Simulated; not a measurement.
# Cu on Pd (Palladium) (100)

Aim: for Pd (Palladium), compare the adsorption sites of Cu.

Computed with an electronic-structure code (DFT RPBE, scalar-relativistic, plane waves, PAW, unless a step's input says otherwise).

3 further runs of the same task are left out: 3 set aside as unsound or not needed.

### Step 1. The system as given

The structure is tetragonal, space group P4mm (No. 99). Conventional cell: a = 2.814 Å, b = 2.814 Å, c = 22.969 Å, α = 90.00°, β = 90.00°, γ = 90.00°. Pd (site symmetry 4mm) has 8 Pd at 2.81 Å as nearest neighbours. Around Pd (site symmetry 4mm) lie 12 Pd at 2.80 to 2.81 Å. Pd (site symmetry 4mm) has 8 Pd at 2.80 to 2.81 Å as nearest neighbours.

Coordinates:

```
CELL_PARAMETERS angstrom
2.81391 0.00000 0.00000
0.00000 2.81391 0.00000
0.00000 0.00000 22.96921
ATOMIC_POSITIONS crystal
Pd 0.50000 0.50000 0.37006
Pd 0.00000 0.00000 0.45669
Pd 0.50000 0.50000 0.54252
Pd 0.00000 0.00000 0.62807
```

Planes are indexed in the bulk's conventional cell (Fm-3m (No. 225)), a = 3.979 Å, b = 3.979 Å, c = 3.979 Å, α = 90.00°, β = 90.00°, γ = 90.00°.

It is a (100) slab, 6.0 Å thick as cut, with 17 Å of vacuum; its outer planes are Pd (top) and Pd (bottom). An earlier relaxation, lower half held, gave -27921.0237 eV, work function 4.88 eV.

### Step 2. Start: Cu, top (Pd)

Contents of input.yaml:

```yaml
crystal:
  lattice:
    - [2.8139136295, 0.0, 0.0]
    - [0.0, 2.8139136295, 0.0]
    - [0.0, 0.0, 24.9692122274]
  atoms:
    - { symbol: Pd, position: [0.5, 0.5, 0.34041923] }
    - { symbol: Pd, position: [0.0, 0.0, 0.4201068625] }
    - { symbol: Pd, position: [0.5, 0.5, 0.4990670591] }
    - { symbol: Pd, position: [0.0, 0.0, 0.5777617108] }
    - { symbol: Cu, position: [0.0, 0.0, 0.6866958644] }
basis:
  ecutwfc: 420
kpoints:
  mp_grid: { grid: [10, 10, 1] }
hamiltonian:
  xc: rpbe
scf:
  occupations: { method: gaussian, width: 0.1 }
output:
  forces: true
  eigenvalues: true
  write_density: true
  write_potential: true
  elf: true
  volumetric_format: npy
relax:
  adjacent_minimum: "off"
  f_tol: 0.03
  max_steps: 70
  constraints: [{ sites: [0, 1] }]
efield:
  axis: 3
  dipole_correction: true
```

Started as:

```bash
$ dft run input.yaml --threads 1 --pin off --max-ram 2560MiB --backend cpu --events-out ev --progress --plain --runs-dir out
```

The program printed:

```text
Warning: RAYON_NUM_THREADS=1 ignored (pool sized by the plan → 1); use --threads N
Engine: dft, aarch64-unknown-linux-gnu
Pseudopotentials: kind: paw
Pseudopotential: Pd, paw, valence charge 18, recommended cutoff 420 eV (normal), Pd.paw
Pseudopotential: Cu, paw, valence charge 19, recommended cutoff 420 eV (normal), Cu.paw
Functional definition: RPBE
  parameter kappa = 0.804
  parameter beta = 0.06672455060314922
  exchange = rpbe_x(kappa = kappa, mu = beta*pi^2/3)
  correlation = pbe_c(beta = beta)
Crystal: 5 atoms, lattice volume = 197.709 Å³
Basis set: ecut = 420 eV, 3887 PW (Γ), exchange–correlation on 40×40×360 points (8 copies of the dense FFT grid, shifted against one another)
Bands: 55, of which v1, the nominal top of the filled ones, is band 46 counted from 1 (45 counted from 0)
Symmetry: 8 space group operations
Space group: P4mm (ITA 99), of the structure as read, at distance tolerance 5.8e-5 Å
k-points: 21 of 100
Non-local potential: Pd, projectors of the file, l = 0: 2, l = 1: 2, l = 2: 2, l = 3: 1
Non-local potential: Cu, projectors of the file, l = 0: 3, l = 1: 2, l = 2: 3, l = 3: 1
PAW form: soft (Blöchl's): semilocal exchange-correlation on the pseudo side does not see the compensation charge
PAW frozen core: Pd, regenerated for the run's functional, and the local potential with it (the file was generated under x = pbe(κ = 0.804, μ = 0.2195149727645171), c = pbe(β = 0.06672455060314922))
PAW frozen core: Cu, regenerated for the run's functional, and the local potential with it (the file was generated under x = pbe(κ = 0.804, μ = 0.2195149727645171), c = pbe(β = 0.06672455060314922))
PAW one-centre angular grid: Pd, 590 points (default); XC on 64 Gauss nodes
PAW one-centre angular grid: Cu, 590 points (default); XC on 64 Gauss nodes
Initial density: superposition of atomic densities (neutral atoms: chi_scale 0, normalization atom), corrected by the library's trained network
Initial wavefunctions: pseudopotential atomic-orbital guess
Functional: x = rpbe, c = pbe(β = 0.06672455060314922)
SCF iter   1: F=—  HF=-34550.685208 eV  |F-HF|=—  |Δ(HF+E_count)|=         —  Δρ=1.03e-2  dr2=1.25e0  ethr=1.77e-3  p=0.015 e·Å  D=1.40e-2 V/Å  ΔV_dip=-0.35 eV  dr2_dipole=2.60e-1  V_vac-E_F(+/−)=4.41/4.76 eV  ⟨swp⟩=7.3  Hψ=4753  notcnv=0  defer=6
efield: sawtooth ramp at fractional position 0.9636 (placed from the atoms, in the widest stretch of the axis that holds none; the zero of the levels goes with the place), width 0.1000; the density the first Hamiltonian is built on has a dipole p = 0.015 e·Å; the dipole correction subtracts the counter field D = 1.40e-2 V/Å, which shifts the + side's vacuum level by -0.35 eV against the − side's; the planar-averaged density in the ramp window peaks in size at 3.0e-5 e/Å³
preconditioner: auto → LDOS  [metal: Δε(μ)=0.009 eV  Ē_g=6.443 eV  σ=0.100 eV  W_gap=0.05  n_scr=46 (ndim 8)  ℏωp=18.9 eV  f_vac=0.533  D(μ)=11.46/eV (n_scr^D=120)  β→1.0]
SCF iter   2: F=—  HF=-34550.690968 eV  |F-HF|=—  |Δ(HF+E_count)|=   5.76e-3  Δρ=1.10e-2  dr2=3.23e-1  ethr=1.38e-3  p=0.025 e·Å  D=2.28e-2 V/Å  ΔV_dip=-0.57 eV  dr2_dipole=4.75e-2  V_vac-E_F(+/−)=4.35/4.92 eV  ⟨swp⟩=2.4  Hψ=1668  notcnv=0  defer=46
SCF iter   3: F=—  HF=-34550.663750 eV  |F-HF|=—  |Δ(HF+E_count)|=   2.72e-2  Δρ=3.75e-3  dr2=1.20e-1  ethr=3.55e-4  p=0.022 e·Å  D=1.98e-2 V/Å  ΔV_dip=-0.49 eV  dr2_dipole=3.48e-2  V_vac-E_F(+/−)=4.40/4.89 eV  ⟨swp⟩=2.0  Hψ=1562  notcnv=0  defer=46
SCF iter   4: F=—  HF=-34550.663648 eV  |F-HF|=—  |Δ(HF+E_count)|=   1.02e-4  Δρ=3.04e-3  dr2=2.64e-2  ethr=1.32e-4  p=0.025 e·Å  D=2.25e-2 V/Å  ΔV_dip=-0.56 eV  dr2_dipole=4.43e-3  V_vac-E_F(+/−)=4.34/4.90 eV  ⟨swp⟩=2.0  Hψ=1494  notcnv=0  defer=46
SCF iter   5: F=—  HF=-34550.662165 eV  |F-HF|=—  |Δ(HF+E_count)|=   1.48e-3  Δρ=1.23e-3  dr2=6.03e-3  ethr=2.90e-5  p=0.024 e·Å  D=2.24e-2 V/Å  ΔV_dip=-0.56 eV  dr2_dipole=8.23e-4  V_vac-E_F(+/−)=4.35/4.91 eV  ⟨swp⟩=2.0  Hψ=1372  notcnv=0  defer=44
SCF iter   6: F=—  HF=-34550.662744 eV  |F-HF|=—  |Δ(HF+E_count)|=   5.79e-4  Δρ=1.15e-3  dr2=2.94e-3  ethr=6.63e-6  p=0.025 e·Å  D=2.27e-2 V/Å  ΔV_dip=-0.57 eV  dr2_dipole=3.49e-5  V_vac-E_F(+/−)=4.35/4.92 eV  ⟨swp⟩=2.0  Hψ=1735  notcnv=0  defer=43
SCF iter   7: F=—  HF=-34550.662229 eV  |F-HF|=—  |Δ(HF+E_count)|=   5.15e-4  Δρ=3.15e-4  dr2=5.92e-4  ethr=3.23e-6  p=0.025 e·Å  D=2.27e-2 V/Å  ΔV_dip=-0.57 eV  dr2_dipole=5.92e-7  V_vac-E_F(+/−)=4.35/4.92 eV  ⟨swp⟩=2.0  Hψ=1650  notcnv=0  defer=43
SCF iter   8: F=—  HF=-34550.662219 eV  |F-HF|=—  |Δ(HF+E_count)|=   1.03e-5  Δρ=1.71e-4  dr2=1.78e-4  ethr=6.50e-7  p=0.025 e·Å  D=2.27e-2 V/Å  ΔV_dip=-0.57 eV  dr2_dipole=7.95e-6  V_vac-E_F(+/−)=4.35/4.92 eV  ⟨swp⟩=2.0  Hψ=1455  notcnv=0  defer=43
SCF iter   9: F=—  HF=-34550.662217 eV  |F-HF|=—  |Δ(HF+E_count)|=   1.30e-6  Δρ=1.33e-4  dr2=6.22e-5  ethr=1.95e-7  p=0.025 e·Å  D=2.27e-2 V/Å  ΔV_dip=-0.57 eV  dr2_dipole=9.74e-6  V_vac-E_F(+/−)=4.35/4.92 eV  ⟨swp⟩=2.0  Hψ=1580  notcnv=0  defer=43
SCF iter  10: F=-34550.662210 eV  HF=-34550.662213 eV  |F-HF|=3.28e-6  |Δ(HF+E_count)|=   4.30e-6  Δρ=4.08e-5  dr2=5.53e-6  ethr=2.47e-8  p=0.025 e·Å  D=2.27e-2 V/Å  ΔV_dip=-0.57 eV  dr2_dipole=8.24e-7  V_vac-E_F(+/−)=4.36/4.92 eV  ⟨swp⟩=19.4  Hψ=11482  notcnv=0
SCF 1 converged in 10 iterations: F = -34550.662210 eV  dr2 = 5.53e-6
  Residual-converged pass: ⟨swp⟩=1.0  Hψ=1239  notcnv=0  max |occ|·‖R‖ = 7.0e-9 eV (tolerance 1.0e-8 eV)  dr2=5.53e-6  dr2_onsite=3.17e-7  max |Δocc| = 4.9e-11
relax step   1: F+E_penalty+E_count = -34550.66220969 eV  Δ(F+E_penalty+E_count) = +0.000e0 eV  max|allowed force component| = 6.737e-1 eV/Å  Δτ_max = 0.0000 Å  (10 SCF iters, dr2 threshold 2.25e-5 eV, accepted)
[... 14 lines left out ...]
relax step   2: F+E_penalty+E_count = -34550.75530042 eV  Δ(F+E_penalty+E_count) = -9.309e-2 eV  max|allowed force component| = 8.017e-2 eV/Å  Δτ_max = 0.1924 Å  (8 SCF iters, dr2 threshold 2.84e-5 eV, accepted)
[... 13 lines left out ...]
relax step   3: F+E_penalty+E_count = -34550.75584566 eV  Δ(F+E_penalty+E_count) = -5.452e-4 eV  max|allowed force component| = 2.398e-2 eV/Å  Δτ_max = 0.0287 Å  (10 SCF iters, accepted)
WARN: The output density's exchange-correlation potential varies sharply where the density is thin. Do not read a vacuum level from v_tot or v_xc, or from such a field of the output density. On a cell that repeats whose density bears no net charge and no dipole along the vacuum's axis use v_es (v_loc + v_h of the components); under efield.dipole_correction with no amplitude use v_es + v_field, which holds any external_charges[].barrier, or the levels of the report's work_function block, which leave it out; under a non-zero efield.amplitude the vacuum is tilted and has no level; on a cell that repeats and bears such a dipole with no correction it is tilted too, and efield.dipole_correction with no amplitude gives each side of its ramp a level where efield: is served; in a cell that repeats whose density bears a net charge (total_charge, or a fill off its count) it is curved and has none; of a slab under crystal.periodic whose density bears no net charge use v_es, which has a level on each side, short of where the two are joined; of another it falls or rises all the way out and has none; of a slab beside external_charges read slab_vacuum_level instead, which it has where they leave it neutral. The grid or the basis barely resolves most such structure, and the values can differ between equally converged runs; as a rule a tighter scf.convergence.dr2_threshold does not remove it. Where the density itself ripples (under the LDA too) a higher basis.ecutwfc lessens it. The files hold the spikes' plane waves up to the density's cutoff. Files: v_tot_of_output_density and the like, and their columns of v_z.tsv (output.write_potential); v_xc_of_output_density and the like, and their columns of v_comp_z.tsv (output.write_potential_components). Measured: with its Gaussian average of σ = 0.25 Å subtracted twice, the exchange-correlation potential is over 0.1 eV at 1 of the grid points where the equally averaged density (valence and model cores) is under 1e-3 e/Å³, and 0.102 eV at the most among them, at an averaged density of 9.4e-4 e/Å³. The input density's (outcome.potential() and, of a run that writes arrays, v_tot and v_xc) is over 0.1 eV, so measured, at 14 points of its own thin density, 0.110 eV at the most. See output.write_potential in the manual, Limitations
SCF converged after 10 iterations
Free energy (F): -34550.755846 eV
Harris-Foulkes:  -34550.755846 eV  (|F-HF|=2.71e-9)
Internal energy: -34550.696299 eV  (E = F + TS)
E sigma→0 (E₀):  -34550.726072 eV
Entropy (-TS):   -0.059547 eV (-11.909 meV/atom)
Fermi energy:    4.005188 eV
Dipole field:    D = 0.030295 V/Å  (p = 0.033101 e·Å, saw-weighted, corrected)
Work function:   Φ+ = 4.1553 eV   Φ− = 4.9118 eV
Levels:          The Fermi level and band energies are counted from a zero that moves with the ramp; work functions are not
--- Per-component energies (eV) ---
  E_band       = -2232.501483
  E_kinetic    = 2349.399125
  E_local      = -147925.968971  (includes V_loc(G=0)·N_el)
  E_nonlocal   = 1267.033452
  E_hartree    = 72407.406067
  E_xc         = -758.322175
  E_vxc        = -951.863974  (∫ρ·V_xc dr)
  E_paw        = -16710.422825  (= ΣΔE_a)
  E_vpaw       = -1786.477974  (= ΣTr[D̂ρ^β])
  E_aug_tail   = 0.001185  (compensation charges beyond the density's cutoff)
  E_efield     = 0.000501  (sawtooth field / dipole correction)
  E_vefield    = 0.563967  (∫n·V_field dr)
  E_ewald      = 54820.654970
  E_core_change = -0.477627  (= ΣΔE_core)
  E_smearing   = -0.059547  (= −TS)
  E_closure    = 0.000000  (closes the sum)
  Σ components = -34550.755846   (vs F -34550.755846, Δ=0.00e0)
--- Forces (eV/Å), atoms counted from 1 ---
  atom   1  Pd     0.00000000     0.00000000     0.10001967
  atom   2  Pd    -0.00000000     0.00000000    -0.10276047
  atom   3  Pd    -0.00000000    -0.00000000    -0.01980408
  atom   4  Pd     0.00000000    -0.00000000     0.02398194
  atom   5  Cu    -0.00000000     0.00000000    -0.00139909
  max |Σ_I F_I| component: 3.80e-5 eV/Å
--- Band table (eV; the first three rows and the last of 21) ---
  k-point 0: bands = ["-107.5209", "-79.9134", "-79.8758", "-79.6659", "-79.4057", "-64.8558", "-64.8281", "-64.8281", "-45.7282", "-45.5830", "-45.5667", "-45.5667", "-45.4925", "-45.4925", "-45.3954", "-45.3054", "-45.3054", "-45.1261", "-45.1261", "-45.0184", "-2.0954", "-1.0078", "-0.5653", "-0.3510", "-0.1027", "0.1736", "0.2441", "0.8966", "1.3436", "1.5873", "1.7234", "1.7234", "1.8191", "2.3710", "2.3710", "2.6838", "2.7781", "2.7781", "2.8143", "2.9663", "3.0489", "3.4295", "3.4668", "3.4668", "3.5543", "3.8010", "3.9810", "4.0805", "4.0805", "4.9990", "6.4945", "8.0103", "8.8782", "9.3637", "10.7274"]
[... 3 lines left out ...]
--- Relaxed structure (3 steps of the walk, 3 accepted, 0 SCFs on fresh bases) ---
  F+E_penalty+E_count = -34550.75584566 eV   max|allowed force component| = 2.398e-2 eV/Å
  atoms:
    - { symbol: Pd, position: [0.5, 0.5, 0.3404192300000001] }
    - { symbol: Pd, position: [0.0, 0.0, 0.42010686250000007] }
    - { symbol: Pd, position: [0.5, 0.5, 0.4995624884415751] }
    - { symbol: Pd, position: [2.3398680093311356e-18, 0.0, 0.5791189269025424] }
    - { symbol: Cu, position: [-1.4830412254018023e-17, 0.0, 0.6780936380187572] }
```

Run time: 2.3 min. Hardware: 1 thread of Arm Neoverse N1, shared host; peak memory 0.49 GiB.

Step by step:

```csv
step,energy from step 1 (eV/cell),largest force component (eV/Å)
1,0.0000,0.6737
2,-0.0931,0.0802
3,-0.0936,0.0240
```

Step 1 is the start.

A dipole layer in the vacuum cancels the field that periodic copies would set up if the slab's two faces differ.

Atoms 1, 2, counted from 1, stay fixed.

Read from this run: work function 4.16 eV (top face), 4.91 eV (bottom face); dipole along +c 0.033 e·Å per cell.

Plane-averaged electrostatic potential energy of an electron across the slab, counted from the Fermi level:

z (Å), V (eV) and a bar:
```
     2.77       4.91 ##############################
     3.05       4.91 ##############################
     3.61       4.91 ##############################
     3.88       4.91 ##############################
     4.44       4.91 ##############################
     4.72       4.91 ##############################
     5.27       4.90 ##############################
     5.55       4.89 ##############################
     6.10       4.84 ##############################
     6.38       4.76 ##############################
     6.94       4.26 #############################
     7.21       3.54 ############################
     7.77      -2.29 ###################
     8.05      -8.32 ##########
     8.60     -14.00 #
     8.88      -9.92 #######
     9.43      -0.55 ######################
     9.71      -2.28 ###################
     9.99      -7.66 ###########
    10.54     -14.34 
    10.82     -11.08 #####
    11.37      -1.17 #####################
    11.65      -1.86 ####################
    12.21     -12.20 ####
    12.48     -14.52 
    13.04      -6.46 ############
    13.32      -1.58 ####################
    13.87      -5.82 #############
    14.15     -11.28 #####
    14.70     -12.34 ###
    14.98      -6.84 ############
    15.54       2.38 ##########################
    15.81       2.87 ###########################
    16.09       1.22 ########################
    16.65      -8.90 #########
    16.92     -10.86 ######
    17.48      -4.60 ###############
    17.76       0.34 #######################
    18.31       3.29 ###########################
    18.59       3.72 ############################
    19.14       4.04 #############################
    19.42       4.10 #############################
    19.98       4.14 #############################
    20.25       4.15 #############################
    20.81       4.15 #############################
    21.09       4.15 #############################
    21.64       4.15 #############################
    21.92       4.15 #############################
    22.47       4.15 #############################
    22.75       4.16 #############################
```

Density in a lattice plane of the grid's cell (edges 2.81 and 24.97 Å, at 0.000 of the third edge), which holds Pd and Cu.

Ten even steps from ' ' (-0.01 e/Å³) to '@' (8.38 e/Å³):
```
            
            
            
            
            
%%::      ::
::..      ..
@@==      ==
--..      ..
            
--..      ..
@@==      ==
            
            
            
            
            
            
            
            
```
Columns run along the first of these edges and rows up along the second, over one cell in 6 and 20 even steps from the bottom left corner. Atoms in the plane (fractional): Pd at (0.00, 0.42), Pd at (0.00, 0.58), Cu at (1.00, 0.68).

ELF in the same plane.

Ten even steps from '0' (0.00) to '9' (0.55):
```
000000
000000
000000
000000
111111
632423
432323
994349
873337
223332
963336
983338
333333
122222
000000
000000
000000
000000
000000
000000
```
Columns run along the first of these edges and rows up along the second, over one cell in 6 and 20 even steps from the bottom left corner. Atoms in the plane (fractional): Pd at (0.00, 0.42), Pd at (0.00, 0.58), Cu at (1.00, 0.68).

Both are smooth fields of the valence electrons: close to the nuclei they are not physical.

[end of part 1 of 3]
